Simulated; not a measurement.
# AlBeH2 (doublet): one geometry, many settings at twist about Al1–Be2 = 150.0°

Aim: run AlBeH2 (doublet) at one geometry under a spread of methods and options, and see what each costs and gives.

Program: an electronic-structure code, Gaussian basis. Level of theory: the settings change from run to run. These are calculated values, not measurements.

12 further runs of the same task are left out: 10 that didn't finish, 2 set aside as unsound or not needed. Runs told in other sessions of the task aren't counted.

## 1. What is computed

The geometry derives from a PBE0/def2-TZVP stationary point (not a proven minimum). One half is turned about the bond named; the halves are rigid.

4 atoms, charge 0, spin multiplicity 2.

Atoms are counted from 1 here; the program's logs count them from 0.

Bond lengths: Al1–H3 1.603 Å, Be2–H4 1.345 Å.

## 2. NEVPT4(SD)(3,7)/6-31G

in.yaml reads:

```yaml
crystal:
  periodic: [false, false, false]
  atoms:
    - {symbol: Al, position_ang: [0.003228, -0.099226, 0.611282]}
    - {symbol: Be, position_ang: [0.003228, 0.133528, -1.695934]}
    - {symbol: H, position_ang: [0.003228, 0.986201, 1.790876]}
    - {symbol: H, position_ang: [-0.118513, 0.476069, -2.990617]}
basis:
  gaussian: {orbitals: 6-31G}
magnetization: {spin_polarized: false, initial_magnetization: 1}
correlation: {method: fic_nevpt4_sd, electrons: outside_noble_gas, active_space: {window: {electrons: 3, orbitals: 7}}}
```

Started as:

```
> dft run in.yaml --threads 1 --pin off --events-out ev --progress --plain --max-ram 2393MiB
```

The program printed:

```text
Functional definition: HF
  name "HF"
  cite "Fock, Z. Phys. 61, 126 (1930) doi:10.1007/BF01340294"
  parent pbe
  exchange = exact_x
  correlation = 0
327 factors; integrals over basis functions are off by at most 2.0e-4 eV
mean field evaluation 1: about -7009.0474 eV, gradient 9.1e0 eV
mean field evaluation 2: about -7009.0476 eV, gradient 9.1e0 eV
mean field evaluation 4: about -7010.0272 eV, gradient 5.4e-1 eV
mean field evaluation 8: about -7010.0327 eV, gradient 2.5e-3 eV
mean field evaluation 16: about -7010.0322 eV, gradient 1.6e-1 eV
mean field -7010.03271660 eV, -257.6139507644 hartree, gradient 6.6e-6 eV, S^2 0.750000; 4 other end points of the search recorded, 0 dependent functions left out
reference -7010.03271660 eV, -257.6139507644 hartree; 10, 9 occupied and 16, 17 virtual orbitals, 327 factors
state -7010.58724436 eV, -257.6343292836 hartree
state -7010.58724436 eV, -257.6343292836 hartree; corrected -7011.90655083 eV, -257.6828129020 hartree
Total energy: -7011.90655083 eV, -257.6828129020 hartree
```

Wall time 0.9 s (1 thread of INTEL XEON PLATINUM 8581C at 2.30GHz, shared host).

From the report: 147 determinants; active occupations 1.95, 1.00, 0.02, 0.02, 0.01, 0.00, 0.00.

## 3. MRCISD+Q(relaxed)(1,8)/6-31G

in.yaml: that of step 2 with these lines changed.

```diff
@@ -10,2 +10,2 @@
 magnetization: {spin_polarized: false, initial_magnetization: 1}
-correlation: {method: fic_nevpt4_sd, electrons: outside_noble_gas, active_space: {window: {electrons: 3, orbitals: 7}}}
+correlation: {method: fic_mrcisd_q_relaxed, electrons: valence, active_space: {window: {electrons: 1, orbitals: 8}}}
```

Launched as before.

The program printed:

```text
Functional definition: HF
  name "HF"
  cite "Fock, Z. Phys. 61, 126 (1930) doi:10.1007/BF01340294"
  parent pbe
  exchange = exact_x
  correlation = 0
327 factors; integrals over basis functions are off by at most 2.0e-4 eV
mean field evaluation 1: about -7009.0474 eV, gradient 9.1e0 eV
mean field evaluation 2: about -7009.0476 eV, gradient 9.1e0 eV
mean field evaluation 4: about -7010.0272 eV, gradient 5.4e-1 eV
mean field evaluation 8: about -7010.0327 eV, gradient 2.5e-3 eV
mean field evaluation 16: about -7010.0322 eV, gradient 1.6e-1 eV
mean field -7010.03271660 eV, -257.6139507644 hartree, gradient 6.6e-6 eV, S^2 0.750000; 4 other end points of the search recorded, 0 dependent functions left out
reference -7010.03271660 eV, -257.6139507644 hartree; 10, 9 occupied and 16, 17 virtual orbitals, 327 factors
state -7010.03271660 eV, -257.6139507644 hartree
contracted CI cycle   1: correlation 0.00000000 eV, 0.0000000000 hartree, residual 8.36e0 eV
contracted CI cycle   2: correlation -1.75166271 eV, -0.0643724171 hartree, residual 1.57e0 eV
contracted CI cycle   3: correlation -1.83053280 eV, -0.0672708396 hartree, residual 5.47e-1 eV
contracted CI cycle   4: correlation -1.84133902 eV, -0.0676679610 hartree, residual 1.98e-1 eV
contracted CI cycle   5: correlation -1.84295437 eV, -0.0677273238 hartree, residual 8.90e-2 eV
contracted CI cycle   6: correlation -1.84315124 eV, -0.0677345587 hartree, residual 2.68e-2 eV
contracted CI cycle   7: correlation -1.84316959 eV, -0.0677352332 hartree, residual 7.42e-3 eV
contracted CI cycle   8: correlation -1.84317169 eV, -0.0677353103 hartree, residual 3.36e-3 eV
contracted CI cycle   9: correlation -1.84317203 eV, -0.0677353227 hartree, residual 1.15e-3 eV
state -7010.03271660 eV, -257.6139507644 hartree; corrected -7012.00313562 eV, -257.6863623276 hartree
WARN: 7 active orbitals are nearly empty or full. The corrections depend on them more than the energy does, and are more stable in an active space without them
Total energy: -7012.00313562 eV, -257.6863623276 hartree
```

Run time: 1.3 s. Hardware: 1 thread of INTEL XEON PLATINUM 8581C at 2.30GHz, shared host; peak memory 0.28 GiB.

From the report: 8 determinants; active occupations 1.00, 0.00, 0.00, 0.00, 0.00, 0.00, 0.00, 0.00. The report marks this result as in doubt.

## 4. CASSCF(1,2)/6-31G*

in.yaml: that of step 3 with these lines changed.

```diff
@@ -8,4 +8,4 @@
 basis:
-  gaussian: {orbitals: 6-31G}
+  gaussian: {orbitals: "6-31G*"}
 magnetization: {spin_polarized: false, initial_magnetization: 1}
-correlation: {method: fic_mrcisd_q_relaxed, electrons: valence, active_space: {window: {electrons: 1, orbitals: 8}}}
+correlation: {active_space: {window: {electrons: 1, orbitals: 2}}}
```

Launched as before.

The program printed:

```text
Functional definition: HF
  name "HF"
  cite "Fock, Z. Phys. 61, 126 (1930) doi:10.1007/BF01340294"
  parent pbe
  exchange = exact_x
  correlation = 0
369 factors; integrals over basis functions are off by at most 1.2e-3 eV
mean field evaluation 1: about -7009.2854 eV, gradient 9.7e0 eV
mean field evaluation 2: about -7009.3748 eV, gradient 1.0e1 eV
mean field evaluation 4: about -7010.4723 eV, gradient 7.1e-1 eV
mean field evaluation 8: about -7010.4821 eV, gradient 2.2e-1 eV
mean field evaluation 16: about -7010.0708 eV, gradient 2.0e0 eV
mean field evaluation 32: about -7010.4840 eV, gradient 1.1e-1 eV
mean field -7010.48464847 eV, -257.6305589541 hartree, gradient 1.9e-6 eV, S^2 0.750000; 4 other end points of the search recorded, 0 dependent functions left out
reference -7010.48464847 eV, -257.6305589541 hartree; 10, 9 occupied and 28, 29 virtual orbitals, 369 factors
state -7010.48464847 eV, -257.6305589541 hartree
Total energy: -7010.48464847 eV, -257.6305589541 hartree
```

It took 0.3 s on 1 thread of INTEL XEON PLATINUM 8581C at 2.30GHz, shared host.

From the report: 2 determinants; active occupations 1.00, 0.00. With so small a space the active step adds no correlation: the energy is the mean field's.

## 5. HF (ROHF)/def2-SVPD

in.yaml: that of step 4 with these lines changed.

```diff
@@ -8,4 +8,7 @@
 basis:
-  gaussian: {orbitals: "6-31G*"}
+  gaussian: {orbitals: def2-SVPD}
 magnetization: {spin_polarized: false, initial_magnetization: 1}
-correlation: {active_space: {window: {electrons: 1, orbitals: 2}}}
+hamiltonian: {xc: hf}
+accuracy: high
+scf: {lower_state_search: light}
+output: {forces: true, orbitals: {seedname: orbitals}}
```

Launched as before.

The program printed:

```text
Functional definition: HF
  name "HF"
  cite "Fock, Z. Phys. 61, 126 (1930) doi:10.1007/BF01340294"
  parent pbe
  exchange = exact_x
  correlation = 0
964 factors; integrals over basis functions are off by at most 3.5e-9 eV
mean field evaluation 1: about -7007.3464 eV, gradient 9.7e0 eV
mean field evaluation 2: about -7007.3468 eV, gradient 9.7e0 eV
mean field evaluation 4: about -7008.3926 eV, gradient 7.2e-1 eV
mean field evaluation 8: about -7008.4097 eV, gradient 1.4e-2 eV
mean field evaluation 16: about -7007.9992 eV, gradient 2.1e0 eV
mean field evaluation 32: about -7007.6470 eV, gradient 1.9e0 eV
mean field -7008.40970767 eV, -257.5543062863 hartree, gradient 2.9e-8 eV, S^2 0.750000; 2 other end points of the search recorded, 0 dependent functions left out
the calculation of the forces begins
reference -7008.40970767 eV, -257.5543062863 hartree; 10, 9 occupied and 42, 43 virtual orbitals, 964 factors
Total energy: -7008.40970767 eV, -257.5543062863 hartree
Atom 0 at     0.003228    -0.099226     0.611282 Å, force     0.020580    -0.322157     0.485336 eV/Å
Atom 1 at     0.003228     0.133528    -1.695934 Å, force    -0.113907     0.580063    -0.303790 eV/Å
Atom 2 at     0.003228     0.986201     1.790876 Å, force     0.014892     0.027742    -0.199124 eV/Å
Atom 3 at    -0.118513     0.476069    -2.990617 Å, force     0.078435    -0.285648     0.017578 eV/Å
Dipole moment:     0.046423    -0.076826    -0.091530 e Å
```

Run time: 0.72 s. Hardware: 1 thread of INTEL XEON PLATINUM 8581C at 2.30GHz, shared host.

## 6. CCSD on ROHF/STO-3G

in.yaml: that of step 5 with these lines changed.

```diff
@@ -8,7 +8,6 @@
 basis:
-  gaussian: {orbitals: def2-SVPD}
+  gaussian: {orbitals: STO-3G}
 magnetization: {spin_polarized: false, initial_magnetization: 1}
-hamiltonian: {xc: hf}
-accuracy: high
-scf: {lower_state_search: light}
-output: {forces: true, orbitals: {seedname: orbitals}}
+correlation: {method: ccsd, electrons: valence}
+scf: {omitted_lower_state_checks: [cluster_reference]}
+output: {forces: true}
```

Launched as before.

The program printed:

```text
Functional definition: HF
  name "HF"
  cite "Fock, Z. Phys. 61, 126 (1930) doi:10.1007/BF01340294"
  parent pbe
  exchange = exact_x
  correlation = 0
these checks for a lower state are left out or cut short: cluster_reference
174 factors; integrals over basis functions are off by at most 1.7e-3 eV
mean field evaluation 1: about -6923.5439 eV, gradient 1.3e1 eV
mean field evaluation 2: about -6923.6792 eV, gradient 1.3e1 eV
mean field evaluation 4: about -6925.5882 eV, gradient 1.3e0 eV
mean field evaluation 8: about -6925.6268 eV, gradient 1.5e-1 eV
mean field evaluation 16: about -6924.5150 eV, gradient 1.5e0 eV
mean field -6925.62786195 eV, -254.5121295674 hartree, gradient 1.6e-6 eV, S^2 0.750000; 3 other end points of the search recorded, 0 dependent functions left out
5 core orbitals not correlated, not the lowest: weight in the atoms' cores, before any rotation towards them, 0.999 or more for the frozen orbitals, at most 0.001 for the correlated occupied ones
reference -6925.62786195 eV, -254.5121295674 hartree; 5, 4 occupied and 6, 7 virtual orbitals, 174 factors
second order -1.08353759 eV of doubles, -0.02370079 eV of singles
cycle   1  -1.47322783 eV  change   -3.7e-1 eV  update   6.5e-2
cycle   2  -1.71978737 eV  change   -2.5e-1 eV  update   3.5e-2
cycle   3  -1.74204637 eV  change   -2.2e-2 eV  update   1.7e-2
cycle   4  -1.75409133 eV  change   -1.2e-2 eV  update   1.0e-2
cycle   5  -1.76457026 eV  change   -1.0e-2 eV  update   6.6e-3
cycle   6  -1.76276412 eV  change    1.8e-3 eV  update   3.0e-3
cycle   7  -1.76489028 eV  change   -2.1e-3 eV  update   1.1e-3
cycle   8  -1.76523236 eV  change   -3.4e-4 eV  update   6.2e-4
cycle   9  -1.76476244 eV  change    4.7e-4 eV  update   4.3e-4
cycle  10  -1.76493157 eV  change   -1.7e-4 eV  update   3.3e-4
cycle  11  -1.76501514 eV  change   -8.4e-5 eV  update   2.4e-4
cycle  12  -1.76501247 eV  change    2.7e-6 eV  update   1.3e-4
cycle  13  -1.76492582 eV  change    8.7e-5 eV  update   5.4e-5
cycle  14  -1.76493217 eV  change   -6.3e-6 eV  update   2.2e-5
cycle  15  -1.76495051 eV  change   -1.8e-5 eV  update   1.1e-5
cycle  16  -1.76495574 eV  change   -5.2e-6 eV  update   5.7e-6
cycle  17  -1.76495475 eV  change    9.9e-7 eV  update   2.9e-6
cycle  18  -1.76495288 eV  change    1.9e-6 eV  update   1.5e-6
cycle  19  -1.76495187 eV  change    1.0e-6 eV  update   8.9e-7
cycle  20  -1.76495223 eV  change   -3.6e-7 eV  update   4.1e-7
the calculation of the forces begins
mean field evaluation 32: about -6925.4643 eV, gradient 5.7e-1 eV
Total energy: -6927.39281417 eV, -254.5769903654 hartree
Atom 0 at     0.003228    -0.099226     0.611282 Å, force    -0.064593     0.053198     0.146620 eV/Å
Atom 1 at     0.003228     0.133528    -1.695934 Å, force    -0.037021     1.164653     0.974844 eV/Å
Atom 2 at     0.003228     0.986201     1.790876 Å, force     0.053165    -0.585671    -1.338159 eV/Å
Atom 3 at    -0.118513     0.476069    -2.990617 Å, force     0.048449    -0.632180     0.216696 eV/Å
Dipole moment:     0.026956    -0.325443     0.452994 e Å
Checks for a lower state left out: cluster_reference
```

Run time: 0.24 s. Hardware: 1 thread of INTEL XEON PLATINUM 8581C at 2.30GHz, shared host.

From the report: correlation -1.7650 eV; T1 0.042; largest double amplitude 0.08.

## 7. CCSDTQ on ROHF/STO-3G

in.yaml: that of step 6 with these lines changed.

```diff
@@ -10,4 +10,4 @@
 magnetization: {spin_polarized: false, initial_magnetization: 1}
-correlation: {method: ccsd, electrons: valence}
-scf: {omitted_lower_state_checks: [cluster_reference]}
+correlation: {method: ccsdtq, electrons: valence}
+accuracy: high
 output: {forces: true}
```

Same command.

The program printed:

```text
Functional definition: HF
  name "HF"
  cite "Fock, Z. Phys. 61, 126 (1930) doi:10.1007/BF01340294"
  parent pbe
  exchange = exact_x
  correlation = 0
260 factors; integrals over basis functions are off by at most 2.8e-9 eV
mean field evaluation 1: about -6923.7211 eV, gradient 1.3e1 eV
mean field evaluation 2: about -6923.7303 eV, gradient 1.3e1 eV
mean field evaluation 4: about -6925.5842 eV, gradient 1.3e0 eV
mean field evaluation 8: about -6925.6320 eV, gradient 3.5e-2 eV
mean field evaluation 16: about -6923.7217 eV, gradient 1.3e1 eV
mean field evaluation 32: about -6925.6279 eV, gradient 9.2e-6 eV
mean field evaluation 64: about -6924.2831 eV, gradient 2.4e-2 eV
mean field evaluation 96: about -6923.3726 eV, gradient 3.1e0 eV
mean field evaluation 128: about -6920.9793 eV, gradient 2.4e0 eV
mean field -6925.62791890 eV, -254.5121316603 hartree, gradient 2.3e-8 eV, S^2 0.750000; 5 other end points of the search recorded, 0 dependent functions left out
mean field evaluation 160: about -6924.3635 eV, gradient 1.3e0 eV
determinant -6925.62791890 eV, -254.5121316603 hartree, with singles and doubles -6927.39255535 eV, -254.5769808539 hartree
determinant -6924.27781848 eV, -254.4625163850 hartree, with singles and doubles -6926.46098554 eV, -254.5427462948 hartree
5 core orbitals not correlated, not the lowest: weight in the atoms' cores, before any rotation towards them, 0.999 or more for the frozen orbitals, at most 0.001 for the correlated occupied ones
reference -6925.62791890 eV, -254.5121316603 hartree; 5, 4 occupied and 6, 7 virtual orbitals, 260 factors
second order -1.08361341 eV of doubles, -0.02370618 eV of singles
cycle   1  -1.47329326 eV  change   -3.7e-1 eV  update   6.7e-2
cycle   2  -1.74364751 eV  change   -2.7e-1 eV  update   3.7e-2
cycle   3  -1.77971261 eV  change   -3.6e-2 eV  update   1.9e-2
cycle   4  -1.79790731 eV  change   -1.8e-2 eV  update   1.2e-2
cycle   5  -1.80800827 eV  change   -1.0e-2 eV  update   7.6e-3
cycle   6  -1.80771311 eV  change    3.0e-4 eV  update   4.2e-3
cycle   7  -1.80845258 eV  change   -7.4e-4 eV  update   2.2e-3
cycle   8  -1.80980190 eV  change   -1.3e-3 eV  update   1.2e-3
cycle   9  -1.81003307 eV  change   -2.3e-4 eV  update   7.5e-4
cycle  10  -1.80971563 eV  change    3.2e-4 eV  update   4.4e-4
cycle  11  -1.80965667 eV  change    5.9e-5 eV  update   3.3e-4
cycle  12  -1.80973387 eV  change   -7.7e-5 eV  update   2.6e-4
cycle  13  -1.80991942 eV  change   -1.9e-4 eV  update   2.1e-4
cycle  14  -1.80991762 eV  change    1.8e-6 eV  update   1.2e-4
cycle  15  -1.80983779 eV  change    8.0e-5 eV  update   6.2e-5
cycle  16  -1.80981158 eV  change    2.6e-5 eV  update   3.0e-5
cycle  17  -1.80980110 eV  change    1.0e-5 eV  update   1.7e-5
cycle  18  -1.80980561 eV  change   -4.5e-6 eV  update   1.0e-5
cycle  19  -1.80981248 eV  change   -6.9e-6 eV  update   5.4e-6
cycle  20  -1.80981987 eV  change   -7.4e-6 eV  update   3.8e-6
cycle  21  -1.80982108 eV  change   -1.2e-6 eV  update   2.2e-6
cycle  22  -1.80982103 eV  change    4.7e-8 eV  update   1.4e-6
cycle  23  -1.80982060 eV  change    4.3e-7 eV  update   1.2e-6
cycle  24  -1.80982064 eV  change   -3.5e-8 eV  update   7.4e-7
cycle  25  -1.80982083 eV  change   -1.9e-7 eV  update   4.7e-7
cycle  26  -1.80982101 eV  change   -1.9e-7 eV  update   3.9e-7
cycle  27  -1.80982113 eV  change   -1.2e-7 eV  update   3.3e-7
cycle  28  -1.80982106 eV  change    6.6e-8 eV  update   2.4e-7
cycle  29  -1.80982096 eV  change    1.0e-7 eV  update   1.5e-7
cycle  30  -1.80982092 eV  change    4.8e-8 eV  update   9.8e-8
cycle  31  -1.80982090 eV  change    1.4e-8 eV  update   6.4e-8
cycle  32  -1.80982091 eV  change   -3.6e-9 eV  update   3.5e-8
cycle  33  -1.80982092 eV  change   -1.4e-8 eV  update   2.3e-8
cycle  34  -1.80982093 eV  change   -1.0e-8 eV  update   1.6e-8
cycle  35  -1.80982093 eV  change   -4.8e-9 eV  update   1.0e-8
cycle  36  -1.80982094 eV  change  -5.9e-10 eV  update   7.0e-9
cycle  37  -1.80982093 eV  change   8.1e-10 eV  update   3.8e-9
cycle  38  -1.80982093 eV  change   5.1e-10 eV  update   1.3e-9
cycle  39  -1.80982093 eV  change   1.1e-10 eV  update  7.9e-10
the calculation of the forces begins
Total energy: -6927.43773983 eV, -254.5786413528 hartree
Atom 0 at     0.003228    -0.099226     0.611282 Å, force    -0.068251     0.052703     0.103343 eV/Å
Atom 1 at     0.003228     0.133528    -1.695934 Å, force    -0.029226     1.154788     0.999818 eV/Å
Atom 2 at     0.003228     0.986201     1.790876 Å, force     0.054282    -0.575275    -1.301285 eV/Å
Atom 3 at    -0.118513     0.476069    -2.990617 Å, force     0.043194    -0.632216     0.198124 eV/Å
Dipole moment:     0.026753    -0.325459     0.465351 e Å
```

It took 75 s on 1 thread of INTEL XEON PLATINUM 8581C at 2.30GHz, shared host; peak memory 0.63 GiB.

From the report: correlation -1.8098 eV; T1 0.044; largest double amplitude 0.09.

## 8. The runs in one table

Where basis and cores are those of an earlier FCI/6-31G run (-7011.9853 eV), and the records show the same count of frozen orbitals and kind of state, the miss against it is given; a blank cell means that this couldn't be shown. † marks a result that the program doubts.

```tsv
level	correlated	functions	energy (eV)	from FCI (meV)	time
NEVPT4(SD)(3,7)/6-31G	outside noble gas	26	-7011.9066	78.8	0.9 s
MRCISD+Q(relaxed)(1,8)/6-31G †	valence	26	-7012.0031		1.3 s
CASSCF(1,2)/6-31G*		38	-7010.4846		0.3 s
HF (ROHF)/def2-SVPD		52	-7008.4097		0.72 s
CCSD on ROHF/STO-3G	valence	16	-6927.3928		0.24 s
CCSDTQ on ROHF/STO-3G	valence	16	-6927.4377		75 s
```

## 9. What came out

```
quantity                        value
    runs                            6
quickest  CCSD on ROHF/STO-3G, 0.24 s
 slowest  CCSDTQ on ROHF/STO-3G, 75 s
```

What this shows: Total energies in different bases, with other cores or another treatment of relativity can't be set against each other. CCSDTQ on ROHF/STO-3G took 311 times as long as CCSD on ROHF/STO-3G; the jobs differ in more than the method.

Hardware used for the timed runs behind this: one thread of Intel Xeon Platinum 8581C. The machines were shared, and the program was a development build.
